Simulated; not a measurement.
# FeSi: properties of a relaxed candidate, part 2 of 4

The task, for FeSi: compute bands, density of states and charges, tighten the relaxation, test it by its phonons and repeat the electronic structure at other levels of theory.

DFT PBE, scalar-relativistic, plane waves, PAW. Earlier steps stand in the parts before.

### 3 A stricter relaxation, on the response runs' mesh and smearing

input.yaml

```yaml
crystal:
  lattice:
    - [4.4480050182, 0.0, 0.0]
    - [0.0, 4.4480050182, 0.0]
    - [0.0, 0.0, 4.4480050182]
  atoms:
    - { symbol: Fe, position: [0.1359995434, 0.1359995434, 0.1359995434] }
    - { symbol: Fe, position: [0.3640004566, 0.8640004566, 0.6359995434] }
    - { symbol: Fe, position: [0.6359995434, 0.3640004566, 0.8640004566] }
    - { symbol: Fe, position: [0.8640004566, 0.6359995434, 0.3640004566] }
    - { symbol: Si, position: [0.8407167122, 0.8407167122, 0.8407167122] }
    - { symbol: Si, position: [0.6592832878, 0.1592832878, 0.3407167122] }
    - { symbol: Si, position: [0.3407167122, 0.6592832878, 0.1592832878] }
    - { symbol: Si, position: [0.1592832878, 0.3407167122, 0.6592832878] }
basis:
  ecutwfc: 420
kpoints:
  mp_grid: { grid: [8, 8, 8] }
hamiltonian:
  xc: pbe
scf:
  occupations: { method: gaussian, width: 0.01 }
output:
  forces: true
  stress: true
  eigenvalues: true
relax:
  adjacent_minimum: "off"
  f_tol: 0.001
  max_steps: 60
  cell: { stress_tol: 0.01 }
```

Launch:

```console
dft run input.yaml --threads 1 --pin off --max-ram 2560MiB --backend cpu --events-out ev --progress --plain --runs-dir out
```

Output:

```text
Warning: RAYON_NUM_THREADS=1 ignored (pool sized by the plan → 1); use --threads N
Engine: dft, aarch64-unknown-linux-gnu
Pseudopotentials: kind: paw
Pseudopotential: Fe, paw, valence charge 16, recommended cutoff 420 eV (normal), Fe.paw
Pseudopotential: Si, paw, valence charge 4, recommended cutoff 420 eV (normal), Si.paw
Functional definition: PBE
  parameter kappa = 0.804
  parameter beta = 0.06672455060314922
  exchange = pbe_x(kappa = kappa, mu = beta*pi^2/3)
  correlation = pbe_c(beta = beta)
Crystal: 8 atoms, lattice volume = 88.003 Å³
Basis set: ecut = 420 eV, 1743 PW (Γ), exchange–correlation on 60×60×60 points (8 copies of the dense FFT grid, shifted against one another)
Bands: 48, of which v1, the nominal top of the filled ones, is band 40 counted from 1 (39 counted from 0)
Symmetry: 12 space group operations
Space group: P213 (ITA 198), of the structure as read, at distance tolerance 4.4e-5 Å
k-points: 45 of 512 (time reversal used)
Non-local potential: Fe, projectors of the file, l = 0: 3, l = 1: 2, l = 2: 3, l = 3: 1
Non-local potential: Si, projectors of the file, l = 0: 2, l = 1: 2, l = 2: 2
PAW form: soft (Blöchl's): semilocal exchange-correlation on the pseudo side does not see the compensation charge
PAW one-centre angular grid: Fe, 590 points (default); XC on 64 Gauss nodes
PAW one-centre angular grid: Si, 110 points (default); XC on 64 Gauss nodes
Initial density: superposition of atomic densities (neutral atoms: chi_scale 0, normalization atom), corrected by the library's trained network
Initial wavefunctions: pseudopotential atomic-orbital guess
Functional: x = pbe(κ = 0.804, μ = 0.2195149727645171), c = pbe(β = 0.06672455060314922)
SCF iter   1: F=—  HF=-20469.287689 eV  |F-HF|=—  |Δ(HF+E_count)|=         —  Δρ=1.24e-2  dr2=4.01e-2  ethr=1.77e-3  ⟨swp⟩=6.4  Hψ=8240  notcnv=0
preconditioner: auto → Resta (q_TF=auto, 2.685 Å⁻¹)  ε∞=23.2  [insulator: Δε(μ)=0.195 eV  Ē_g=5.820 eV  σ=0.010 eV  W_gap=1.00  n_scr=26 (ndim 8)  ℏωp=27.4 eV  f_vac=0.000  D(μ)=0.00/eV (n_scr^D=0)  ε∞_Penn≈23.2]
SCF iter   2: F=—  HF=-20469.271835 eV  |F-HF|=—  |Δ(HF+E_count)|=   1.59e-2  Δρ=5.04e-3  dr2=8.58e-3  ethr=5.01e-5  ⟨swp⟩=2.0  Hψ=2818  notcnv=0  defer=134
SCF iter   3: F=—  HF=-20469.269470 eV  |F-HF|=—  |Δ(HF+E_count)|=   2.37e-3  Δρ=8.94e-4  dr2=4.07e-4  ethr=1.07e-5  ⟨swp⟩=2.0  Hψ=3030  notcnv=0  defer=134
SCF iter   4: F=—  HF=-20469.269427 eV  |F-HF|=—  |Δ(HF+E_count)|=   4.25e-5  Δρ=3.28e-4  dr2=7.81e-5  ethr=5.09e-7  ⟨swp⟩=2.0  Hψ=3326  notcnv=0  defer=134
SCF iter   5: F=—  HF=-20469.269327 eV  |F-HF|=—  |Δ(HF+E_count)|=   1.00e-4  Δρ=6.50e-5  dr2=2.77e-6  ethr=9.76e-8  ⟨swp⟩=2.0  Hψ=2829  notcnv=0  defer=134
SCF iter   6: F=—  HF=-20469.269326 eV  |F-HF|=—  |Δ(HF+E_count)|=   7.39e-7  Δρ=1.56e-5  dr2=1.31e-7  ethr=3.46e-9  ⟨swp⟩=2.0  Hψ=2964  notcnv=0  defer=134
SCF iter   7: F=-20469.269326 eV  HF=-20469.269326 eV  |F-HF|=8.48e-9  |Δ(HF+E_count)|=   1.73e-8  Δρ=4.11e-6  dr2=1.04e-8  ethr=1.25e-10  ⟨swp⟩=8.7  Hψ=8330  notcnv=0
SCF 1 converged in 7 iterations: F = -20469.269326 eV  dr2 = 1.04e-8
relax step   1: F+E_penalty+E_count = -20469.26932605 eV  Δ(F+E_penalty+E_count) = +0.000e0 eV  max|allowed force component| = 2.224e-4 eV/Å  Δτ_max = 0.0000 Å  P = -0.015 GPa  Ω = 88.003 Å³  (7 SCF iters, dr2 threshold 1.00e-7 eV, accepted)
Crystal: 8 atoms, lattice volume = 87.999 Å³
Initial density: handed on by an earlier stage of this run
Initial wavefunctions: those handed on with the density
iter 1 solved again at ethr=1.16e-10 eV; its pass at ethr=3.10e-3 eV (dr2=9.30e-8 eV) is discarded
SCF iter   1: F=—  HF=-20469.269397 eV  |F-HF|=—  |Δ(HF+E_count)|=         —  Δρ=1.25e-5  dr2=9.39e-8  ethr=1.16e-10  ⟨swp⟩=2.0  Hψ=9062  notcnv=0
preconditioner: auto → Resta (q_TF=auto, 2.685 Å⁻¹)  ε∞=23.3  [insulator: Δε(μ)=0.169 eV  Ē_g=5.810 eV  σ=0.010 eV  W_gap=1.00  n_scr=26 (ndim 8)  ℏωp=27.4 eV  f_vac=0.000  D(μ)=0.00/eV (n_scr^D=0)  ε∞_Penn≈23.3]
SCF iter   2: F=—  HF=-20469.269328 eV  |F-HF|=—  |Δ(HF+E_count)|=   6.97e-5  Δρ=2.52e-6  dr2=3.88e-9  ethr=1.16e-10  ⟨swp⟩=2.0  Hψ=3240  notcnv=0
SCF iter   3: F=—  HF=-20469.269328 eV  |F-HF|=—  |Δ(HF+E_count)|=  1.49e-10  Δρ=1.39e-6  dr2=1.43e-9  ethr=4.85e-12  ⟨swp⟩=2.5  Hψ=3579  notcnv=0
iter 4 did not close the SCF: its close was put off for the readings that it lacked (scf_convergence_deferred on its scf_iter line)
SCF iter   4: F=-20469.269328 eV  HF=-20469.269328 eV  |F-HF|=1.78e-10  |Δ(HF+E_count)|=  6.18e-11  Δρ=7.42e-7  dr2=3.94e-10  ethr=1.78e-12  ⟨swp⟩=2.6  Hψ=3616  notcnv=0
iter 5 did not close the SCF: its close was put off for the readings that it lacked (scf_convergence_deferred on its scf_iter line)
SCF iter   5: F=-20469.269328 eV  HF=-20469.269328 eV  |F-HF|=3.64e-12  |Δ(HF+E_count)|=  2.18e-11  Δρ=2.75e-7  dr2=3.82e-11  ethr=1.00e-12  ⟨swp⟩=1.0  Hψ=2160  notcnv=0
SCF iter   6: F=-20469.269328 eV  HF=-20469.269328 eV  |F-HF|=0.00e0  |Δ(HF+E_count)|=    0.00e0  Δρ=4.71e-8  dr2=1.17e-12  ethr=1.00e-12  ⟨swp⟩=2.0  Hψ=5580  notcnv=0
SCF 2 converged in 6 iterations: F = -20469.269328 eV  dr2 = 1.17e-12
relax step   2: F+E_penalty+E_count = -20469.26932773 eV  Δ(F+E_penalty+E_count) = -1.682e-6 eV  max|allowed force component| = 1.268e-4 eV/Å  Δτ_max = 0.0000 Å  P = -0.006 GPa  Ω = 87.999 Å³  energy of the carried Pulay correction = +1.448e-6 eV  (6 SCF iters, dr2 threshold 5.78e-10 eV, accepted)
Initial wavefunctions: pseudopotential atomic-orbital guess (no wavefunctions were taken with the density)
iter 1 solved again at ethr=4.86e-7 eV; its pass at ethr=3.10e-3 eV (dr2=3.89e-4 eV) is discarded
SCF iter   1: F=—  HF=-20469.269422 eV  |F-HF|=—  |Δ(HF+E_count)|=         —  Δρ=3.59e-6  dr2=4.87e-9  ethr=4.86e-7  ⟨swp⟩=3.1  Hψ=13917  notcnv=0
eigensolver tolerance schedule: the retry pair's looser diagonalisation over-reported the residual by 79765.59 of it (diagonalisation noise at an unbounded share of the residual, at the tolerance the schedule requests for it); recorded, not acted on — ethr = c·dr2/N_el stays at c = 1.0e-1
SCF iter   2: F=—  HF=-20469.269328 eV  |F-HF|=—  |Δ(HF+E_count)|=   9.39e-5  Δρ=1.54e-6  dr2=7.85e-10  ethr=6.09e-12  ⟨swp⟩=3.2  Hψ=5823  notcnv=0
SCF iter   3: F=—  HF=-20469.269328 eV  |F-HF|=—  |Δ(HF+E_count)|=  2.26e-10  Δρ=1.07e-6  dr2=4.04e-10  ethr=1.00e-12  ⟨swp⟩=1.0  Hψ=2160  notcnv=0
SCF iter   4: F=—  HF=-20469.269328 eV  |F-HF|=—  |Δ(HF+E_count)|=  1.31e-10  Δρ=6.58e-7  dr2=1.63e-10  ethr=1.00e-12  ⟨swp⟩=1.0  Hψ=2160  notcnv=0
SCF iter   5: F=—  HF=-20469.269328 eV  |F-HF|=—  |Δ(HF+E_count)|=  1.46e-11  Δρ=5.64e-7  dr2=1.20e-10  ethr=1.00e-12  ⟨swp⟩=1.0  Hψ=2160  notcnv=0
SCF iter   6: F=—  HF=-20469.269328 eV  |F-HF|=—  |Δ(HF+E_count)|=  1.46e-11  Δρ=4.42e-7  dr2=7.36e-11  ethr=1.00e-12  ⟨swp⟩=1.0  Hψ=2160  notcnv=0
SCF iter   7: F=—  HF=-20469.269328 eV  |F-HF|=—  |Δ(HF+E_count)|=  2.18e-11  Δρ=1.93e-7  dr2=1.39e-11  ethr=1.00e-12  ⟨swp⟩=1.0  Hψ=2160  notcnv=0
iter 8 did not close the SCF: its close was put off for the readings that it lacked (scf_convergence_deferred on its scf_iter line)
SCF iter   8: F=-20469.269328 eV  HF=-20469.269328 eV  |F-HF|=3.64e-12  |Δ(HF+E_count)|=  7.28e-12  Δρ=7.45e-8  dr2=2.04e-12  ethr=1.00e-12  ⟨swp⟩=1.0  Hψ=2160  notcnv=0
iter 9 did not close the SCF: its close was put off for the readings that it lacked (scf_convergence_deferred on its scf_iter line)
SCF iter   9: F=-20469.269328 eV  HF=-20469.269328 eV  |F-HF|=7.28e-12  |Δ(HF+E_count)|=    0.00e0  Δρ=2.64e-9  dr2=2.97e-15  ethr=1.00e-12  ⟨swp⟩=1.0  Hψ=2160  notcnv=0
iter 10 did not close the SCF: its close was put off for the readings that it lacked (scf_convergence_deferred on its scf_iter line)
SCF iter  10: F=-20469.269328 eV  HF=-20469.269328 eV  |F-HF|=3.64e-12  |Δ(HF+E_count)|=  3.64e-12  Δρ=9.52e-10  dr2=7.19e-16  ethr=1.00e-12  ⟨swp⟩=1.0  Hψ=2160  notcnv=0
iter 11 did not close the SCF: its close was put off for the readings that it lacked (scf_convergence_deferred on its scf_iter line)
SCF iter  11: F=-20469.269328 eV  HF=-20469.269328 eV  |F-HF|=7.28e-12  |Δ(HF+E_count)|=  3.64e-12  Δρ=4.61e-10  dr2=1.11e-16  ethr=1.00e-12  ⟨swp⟩=1.0  Hψ=2160  notcnv=0
SCF iter  12: F=-20469.269328 eV  HF=-20469.269328 eV  |F-HF|=7.28e-12  |Δ(HF+E_count)|=  7.28e-12  Δρ=3.02e-10  dr2=5.75e-17  ethr=1.00e-12  ⟨swp⟩=1.2  Hψ=4534  notcnv=0
SCF 3 converged in 12 iterations: F = -20469.269328 eV  dr2 = 5.75e-17
relax step   3: F+E_penalty+E_count = -20469.26932773 eV  Δ(F+E_penalty+E_count) = +0.000e0 eV  max|allowed force component| = 1.267e-4 eV/Å  Δτ_max = 0.0000 Å  P = -0.006 GPa  Ω = 87.999 Å³  stress off target by 6.08e-3 GPa  SCF on the basis re-selected at this cell (its energy is not comparable with the rows above)  (12 SCF iters)
basis re-selected at this cell: Δ(F+E_penalty+E_count) = +0.000e0 eV, ΔP = -0.000 GPa vs the last step (what re-selecting the basis moved, of the pressure what is left beyond the Pulay correction that the steps carried, after the strain that the cell walked since its last selection, with what the two solves' SCF thresholds leave and, on support functions, any second-order correction that the steps lacked; it is no measure of the basis error at this ecutwfc). This SCF's stress stands 6.08e-3 GPa from its target on what of the cell is left free (relax.cell.stress_tol is 1.00e-2 GPa) and its largest allowed force component is 1.27e-4 eV/Å (relax.f_tol is 1.00e-3 eV/Å): within both
SCF converged after 12 iterations
Free energy (F): -20469.269328 eV
Harris-Foulkes:  -20469.269328 eV  (|F-HF|=7.28e-12)
Internal energy: -20469.269328 eV  (E = F + TS)
E sigma→0 (E₀):  -20469.269328 eV
Fermi energy:    16.752632 eV
--- Per-component energies (eV) ---
  E_band       = -798.908765
  E_kinetic    = 1611.160329
  E_local      = -10511.259297  (includes V_loc(G=0)·N_el)
  E_nonlocal   = 952.311291
  E_hartree    = 4579.249015
  E_xc         = -709.438446
  E_vxc        = -817.522539  (∫ρ·V_xc dr)
  E_paw        = -7507.416816  (= ΣΔE_a)
  E_vpaw       = -1192.100502  (= ΣTr[D̂ρ^β])
  E_aug_tail   = 0.003922  (compensation charges beyond the density's cutoff)
  E_ewald      = -8883.879327
  E_smearing   = -0.000000  (= −TS)
  E_closure    = 0.000000  (closes the sum)
  Σ components = -20469.269328   (vs F -20469.269328, Δ=0.00e0)
--- Forces (eV/Å), atoms counted from 1 ---
  atom   1  Fe    -0.00012668    -0.00012668    -0.00012668
  atom   2  Fe     0.00012668     0.00012668    -0.00012668
  atom   3  Fe    -0.00012668     0.00012668     0.00012668
  atom   4  Fe     0.00012668    -0.00012668     0.00012668
  atom   5  Si    -0.00007206    -0.00007206    -0.00007206
  atom   6  Si     0.00007206     0.00007206    -0.00007206
  atom   7  Si    -0.00007206     0.00007206     0.00007206
  atom   8  Si     0.00007206    -0.00007206     0.00007206
  max |Σ_I F_I| component: 7.87e-17 eV/Å
--- Stress (GPa, compression-positive) ---
       -0.006079       0.000000      -0.000000
        0.000000      -0.006079      -0.000000
       -0.000000      -0.000000      -0.006079
  P = ⅓ Tr σ = -0.0061 GPa (-0.061 kbar)
--- Band table (eV; the first three rows and the last of 45) ---
  k-point 0: bands = ["-69.9886", "-69.9693", "-69.9693", "-69.9693", "-36.3018", "-36.3018", "-36.3018", "-36.2396", "-36.0194", "-36.0194", "-36.0194", "-35.9616", "-35.9616", "-35.9407", "-35.9407", "-35.9407", "3.3884", "8.7624", "8.7624", "8.7624", "11.5856", "11.5856", "11.5856", "13.1935", "13.1935", "13.1935", "13.6721", "13.8910", "13.8910", "14.2402", "14.2402", "14.2402", "14.7875", "14.7875", "14.7875", "16.3823", "16.3823", "16.3823", "16.6262", "16.6262", "17.3403", "17.3403", "17.3403", "19.7072", "19.7072", "19.7072", "20.3026", "20.3026"]
  k-point 1: bands = ["-69.9880", "-69.9715", "-69.9691", "-69.9678", "-36.3072", "-36.3025", "-36.2940", "-36.2413", "-36.0285", "-36.0216", "-36.0079", "-35.9612", "-35.9593", "-35.9435", "-35.9424", "-35.9388", "3.5052", "7.9993", "8.8306", "9.3293", "11.1157", "11.6598", "12.1615", "12.5914", "12.9247", "13.6216", "13.7972", "13.9002", "14.0294", "14.2109", "14.2843", "14.2845", "14.6378", "14.7611", "15.0044", "16.2351", "16.2688", "16.5571", "16.5904", "16.6233", "17.1341", "17.2945", "17.6307", "19.2928", "19.4372", "19.8285", "19.9012", "20.5069"]
  k-point 2: bands = ["-69.9864", "-69.9743", "-69.9686", "-69.9670", "-36.3102", "-36.3045", "-36.2846", "-36.2463", "-36.0345", "-36.0269", "-35.9951", "-35.9604", "-35.9539", "-35.9474", "-35.9467", "-35.9383", "3.8515", "7.0582", "9.0305", "9.7820", "10.8399", "11.8211", "12.0565", "12.4660", "12.7696", "13.3781", "13.9770", "14.0678", "14.2246", "14.2428", "14.3138", "14.3934", "14.6590", "14.7513", "15.1204", "15.9135", "16.2156", "16.4981", "16.6189", "16.6560", "16.9840", "17.1665", "18.0659", "18.9976", "19.0321", "19.4022", "19.7976", "20.8122"]
  k-point 44: bands = ["-69.9741", "-69.9741", "-69.9741", "-69.9741", "-36.2880", "-36.2880", "-36.2880", "-36.2880", "-36.0131", "-36.0131", "-36.0131", "-36.0131", "-35.9367", "-35.9367", "-35.9367", "-35.9367", "7.5479", "7.5479", "7.5479", "7.5479", "10.1537", "10.1537", "10.1537", "10.1537", "13.9803", "13.9803", "13.9803", "13.9803", "14.1521", "14.1521", "14.1521", "14.1521", "15.9289", "15.9289", "15.9289", "15.9289", "16.0013", "16.0013", "16.0013", "16.0013", "17.1715", "17.1715", "17.1715", "17.1715", "22.2747", "22.2747", "22.2747", "22.2747"]
--- Relaxed structure (2 steps of the walk, 2 accepted, 1 SCFs on fresh bases) ---
  F+E_penalty+E_count = -20469.26932773 eV   max|allowed force component| = 1.267e-4 eV/Å   (the final SCF, on the basis selected at the relaxed cell)
  cell:  # Å, volume = 87.9993 Å³
    - [4.447947884749556, 6.419766481290786e-35, 1.2839532962581572e-34]
    - [6.419766481290786e-35, 4.447947884749556, -1.6049416203226965e-35]
    - [1.2839532962581572e-34, -1.6049416203226965e-35, 4.447947884749556]
  atoms:
    - { symbol: Fe, position: [0.13599926317537184, 0.13599926317537184, 0.13599926317537184] }
    - { symbol: Fe, position: [0.36400073682462813, 0.8640007368246281, 0.6359992631753718] }
    - { symbol: Fe, position: [0.6359992631753718, 0.36400073682462813, 0.8640007368246281] }
    - { symbol: Fe, position: [0.8640007368246281, 0.6359992631753718, 0.36400073682462813] }
    - { symbol: Si, position: [0.8407165753954476, 0.8407165753954476, 0.8407165753954476] }
    - { symbol: Si, position: [0.6592834246045522, 0.15928342460455225, 0.34071657539544775] }
    - { symbol: Si, position: [0.34071657539544775, 0.6592834246045522, 0.15928342460455225] }
    - { symbol: Si, position: [0.15928342460455225, 0.34071657539544775, 0.6592834246045522] }
```

It took 68 s on 1 thread of Arm Neoverse V1, shared host; peak memory 0.41 GiB.

Relaxation path:

```
step  energy from step 1 (eV/cell)  largest force component (eV/Å)  pressure (GPa)  volume (Å³)
   1                        0.0000                          0.0002           -0.02        88.00
   2                        0.0000                          0.0001           -0.01        88.00
   3                        0.0000                          0.0001           -0.01        88.00
```

Step 1 is the start. Step 3 repeats the geometry before it on a plane-wave basis chosen anew for that cell, so its energy need not be comparable with the rows above.

|  | before | after | change |
| --- | --- | --- | --- |
| a (Å) | 4.448 | 4.448 | 0.0 % |
| b (Å) | 4.448 | 4.448 | 0.0 % |
| c (Å) | 4.448 | 4.448 | 0.0 % |
| volume (Å³/atom) | 11.00 | 11.00 | 0.0 % |
| shortest distance (Å) | 2.275 | 2.275 | 0.0 % |
| space group (0.01 Å) | P2_13 | P2_13 | same |

The run keeps the 12 symmetry operations of the start, so it could not have lowered the symmetry.

(Part 2 of 4 ends here.)
